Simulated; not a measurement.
# MnF2 (P4_2/mnm): cell relaxations under several functionals, by script

Aim: cell relaxations under several functionals, for MnF2 (P4_2/mnm), run from a script.

Computed with the Python package of the program. The levels of theory stand in the script.

## Step 1: Starting point

The structure is tetragonal, space group P4_2/mnm (No. 136). Conventional cell: a = 4.874 Å, b = 4.874 Å, c = 3.311 Å, α = 90.00°, β = 90.00°, γ = 90.00°. Around Mn (site symmetry mmm) lie 6 F at 2.10 to 2.13 Å. F (site symmetry m2m) has 3 Mn at 2.10 to 2.13 Å in its first shell of neighbours.

The script holds or builds the structure itself.

## Step 2: Script

lattice_mnf2.py reads:

```python
"""Relaxed cell of MnF2 under several functionals."""

from dataclasses import dataclass

import dft as az
from ase import Atoms
import numpy as np


@dataclass(frozen=True)
class RunConfig:
    mesh: tuple[int, ...] = (5, 5, 7)
    smearing: str = "fermi_dirac"
    smearing_width: float = 0.1
    force_tol: float = 0.03


opts = RunConfig()

def edges_and_angles(cell):
    cell = np.asarray(cell)
    a, b, c = np.linalg.norm(cell, axis=1)
    cosines = cell[1] @ cell[2] / (b * c), cell[0] @ cell[2] / (a * c), cell[0] @ cell[1] / (a * b)
    return (a, b, c, *np.degrees(np.arccos(cosines)))

atoms = Atoms(
    ["Mn", "Mn", "F", "F", "F", "F"],
    scaled_positions=[
        (0.0, 0.0, 0.0),
        (0.5, 0.5, 0.5),
        (0.3053, 0.3053, 0.0),
        (0.1947, 0.8053, 0.5),
        (0.6947, 0.6947, 0.0),
        (0.8053, 0.1947, 0.5),
    ],
    cell=[
        (4.8738, 0.0, 0.0),
        (0.0, 4.8738, 0.0),
        (0.0, 0.0, 3.3107),
    ],
    pbc=True,
)
atoms.set_initial_magnetic_moments([5.2, -5.2, 0.0, 0.0, 0.0, 0.0])
structure = az.Crystal.from_ase(atoms)

model = (
    structure.calculation()
    .kpoints(*opts.mesh)
    .occupations(opts.smearing, width=opts.smearing_width)
    .spin("collinear")  # spin-polarised run
    .relax(cell=True, force_tolerance=opts.force_tol)
)

levels = [("lda", "none"), ("revpbe", "d3bj"), ("r2scan", "rvv10")]
print("level            a       b       c    alpha   beta  gamma  V/atom  steps")
for name, dispersion in levels:
    seen = []
    run = model.functional(name, dispersion=dispersion).session().plan()
    out = run.execute(on_event=lambda e: seen.append(e) if e["event"] == "relax_step" else None)
    cell = out.lattice.cell_ang
    label = name if dispersion == "none" else f"{name}+{dispersion}"
    print("{:13s} {:7.4f} {:7.4f} {:7.4f} {:6.2f} {:6.2f} {:6.2f}".format(label, *edges_and_angles(cell)), f"{abs(np.linalg.det(cell)) / len(out.lattice.sites):7.3f} {len(seen):5d}")
```

## Step 3: The calls as engine input

The engine receives this input (first run):

```yaml
crystal:
  lattice:
    - [4.8738, 0.0, 0.0]
    - [0.0, 4.8738, 0.0]
    - [0.0, 0.0, 3.3107]
  atoms:
    - { symbol: Mn, position: [0.0, 0.0, 0.0], spin: 5.2 }
    - { symbol: Mn, position: [0.5, 0.5, 0.5], spin: -5.2 }
    - { symbol: F, position: [0.3053, 0.3053, 0.0], spin: 0.0 }
    - { symbol: F, position: [0.1947, 0.8053, 0.5], spin: 0.0 }
    - { symbol: F, position: [0.6947, 0.6947, 0.0], spin: 0.0 }
    - { symbol: F, position: [0.8053, 0.1947, 0.5], spin: 0.0 }
kpoints:
  mp_grid:
    grid: [5, 5, 7]
hamiltonian:
  xc: lda
  dispersion: none
magnetization:
  spin_polarized: true
scf:
  occupations:
    method: fermi_dirac
    width: 0.1
relax:
  f_tol: 0.03
  cell: {}
```

## Step 4: Launch

Command:

```sh
> python lattice_mnf2.py
```

The log of the run:

```text
level            a       b       c    alpha   beta  gamma  V/atom  steps
DeckWarning: basis.ecutwfc = 420 eV, auto-derived from the records' recommended cutoffs: set by Mn (normal level)
DeckWarning: where an SCF of this run starts from atoms to list the orders of its open shells, Mn (site 0, from 0) starts with 5.00 μB on its 3d shell, in the place of the 5.20 μB that the deck gives it: its open shells can hold no more by Hund's first rule. To start from spheres of the given moment, type scf.initial_density.shell_occupations: []
DeckWarning: where an SCF of this run starts from atoms to list the orders of its open shells, Mn (site 1, from 0) starts with -5.00 μB on its 3d shell, in the place of the -5.20 μB that the deck gives it: its open shells can hold no more by Hund's first rule. To start from spheres of the given moment, type scf.initial_density.shell_occupations: []
lda            4.7653  4.7653  3.2160  90.00  90.00  90.00  12.172     9
revpbe+d3bj    4.9085  4.9085  3.3380  90.00  90.00  90.00  13.404     7
DeckWarning: basis.ecutwfc = 500 eV, auto-derived from the records' recommended cutoffs: set by Mn (their level for a meta-GGA)
r2scan+rvv10   4.8425  4.8425  3.2888  90.00  90.00  90.00  12.854     7
```

(Warnings from the package without file and line.)

Run time: 6.1 min. Hardware: 1 thread of Arm Neoverse V2, shared host; peak memory 0.83 GiB.

## Step 5: Inputs of later runs

The engine's inputs for the other runs:

Run 2, against run 1:

```diff
@@ -17,2 +17,2 @@
-  xc: lda
-  dispersion: none
+  xc: revpbe
+  dispersion: d3bj
```

Run 3, against run 1:

```diff
@@ -17,2 +17,2 @@
-  xc: lda
-  dispersion: none
+  xc: r2scan
+  dispersion: rvv10
```

## Step 6: The engine's runs

From the records of these 3 runs:

| run | functional | dispersion | energy (eV/atom) | final volume (Å³/atom) | pressure (GPa) | SCF cycles in all | CPU time (s) |
| --- | --- | --- | --- | --- | --- | --- | --- |
| 1 | lda | none | -1809.8362 | 12.17 | -0.04 | 60 | 82 |
| 2 | revpbe | d3bj | -1841.4636 | 13.40 | 0.01 | 50 | 73 |
| 3 | r2scan | rvv10 | -1841.5970 | 12.85 | 0.00 | 58 | 210 |

Energies are free energies F = E - TS of the smeared occupations. Totals hang on method, basis and potentials, so only like runs compare.

## Step 7: How the relaxation of run 1 went

The steps of the relaxation:

| step | energy from step 1 (eV/cell) | largest force component (eV/Å) | pressure (GPa) | volume (Å³) |
| --- | --- | --- | --- | --- |
| 1 | 0.0000 | 0.0204 | -6.92 | 78.64 |
| 2 | -0.1202 | 0.0399 | -2.87 | 75.43 |
| 3 | -0.1528 | 0.0296 | 0.32 | 73.23 |
| 4 | -0.1527 | 0.0116 | 0.16 | 73.31 |
| 5 | -0.1524 | 0.0015 | 0.00 | 73.39 |
| 6 | -0.1525 | 0.0000 | 0.00 | 73.38 |
| 7 | -0.1325 | 0.0002 | -0.55 | 73.38 |
| 8 | -0.1351 | 0.0003 | 0.00 | 73.03 |
| 9 | -0.1332 | 0.0003 | -0.04 | 73.03 |

Step 1 is the start. Steps 7, 9 each repeat the geometry before them on a plane-wave basis chosen anew, so the energy can jump there without any move.

|  | before | after | change |
| --- | --- | --- | --- |
| a (Å) | 4.874 | 4.765 | -2.2 % |
| b (Å) | 4.874 | 4.765 | -2.2 % |
| c (Å) | 3.311 | 3.216 | -2.9 % |
| volume (Å³/atom) | 13.11 | 12.17 | -7.1 % |
| shortest distance (Å) | 2.104 | 2.036 | -3.2 % |
| space group (0.01 Å) | P4_2/mnm | P4_2/mnm | same |

## Step 8: Path of the relaxation of run 3

Relaxation path:

| step | energy from step 1 (eV/cell) | largest force component (eV/Å) | pressure (GPa) | volume (Å³) |
| --- | --- | --- | --- | --- |
| 1 | 0.0000 | 0.0408 | -1.84 | 78.64 |
| 2 | -0.0089 | 0.0316 | -0.77 | 77.78 |
| 3 | -0.0118 | 0.0116 | 0.06 | 77.10 |
| 4 | -0.0119 | 0.0004 | 0.01 | 77.12 |
| 5 | -0.0101 | 0.0005 | 0.02 | 77.12 |
| 6 | -0.0101 | 0.0003 | 0.00 | 77.12 |
| 7 | -0.0101 | 0.0003 | 0.00 | 77.12 |

Step 1 is the start. Steps 5, 7 each repeat the geometry before them on a plane-wave basis chosen anew, so the energy can jump there without any move.

|  | before | after | change |
| --- | --- | --- | --- |
| a (Å) | 4.874 | 4.842 | -0.6 % |
| b (Å) | 4.874 | 4.842 | -0.6 % |
| c (Å) | 3.311 | 3.289 | -0.7 % |
| volume (Å³/atom) | 13.11 | 12.85 | -1.9 % |
| shortest distance (Å) | 2.104 | 2.080 | -1.2 % |
| space group (0.01 Å) | P4_2/mnm | P4_2/mnm | same |

## Step 9: Summary of results

```
      quantity                                       value
 runs compared                                           3
relaxed volume  12.17 (lda) to 13.40 Å³/atom (revpbe d3bj)
```

What this shows: From smallest to largest: LDA (12.17 Å³ an atom, -7.1 % against the start), r2SCAN+RVV10 (12.85 Å³ an atom, -1.9 % against the start) and revPBE+D3BJ (13.40 Å³ an atom, +2.3 % against the start). The spread is 10.1 % in volume. In run 1, over 6 moves the cell shrank by 7.1 % in volume, and the space group stayed P4_2/mnm. In run 3, over 4 moves the cell shrank by 1.9 % in volume, and the space group stayed P4_2/mnm. What to keep in mind:
- The magnetic order follows from the starting moments and needn't be the lowest.
- Without a Hubbard U or exact exchange, semilocal functionals often make such 3d compounds metallic or too weakly gapped.
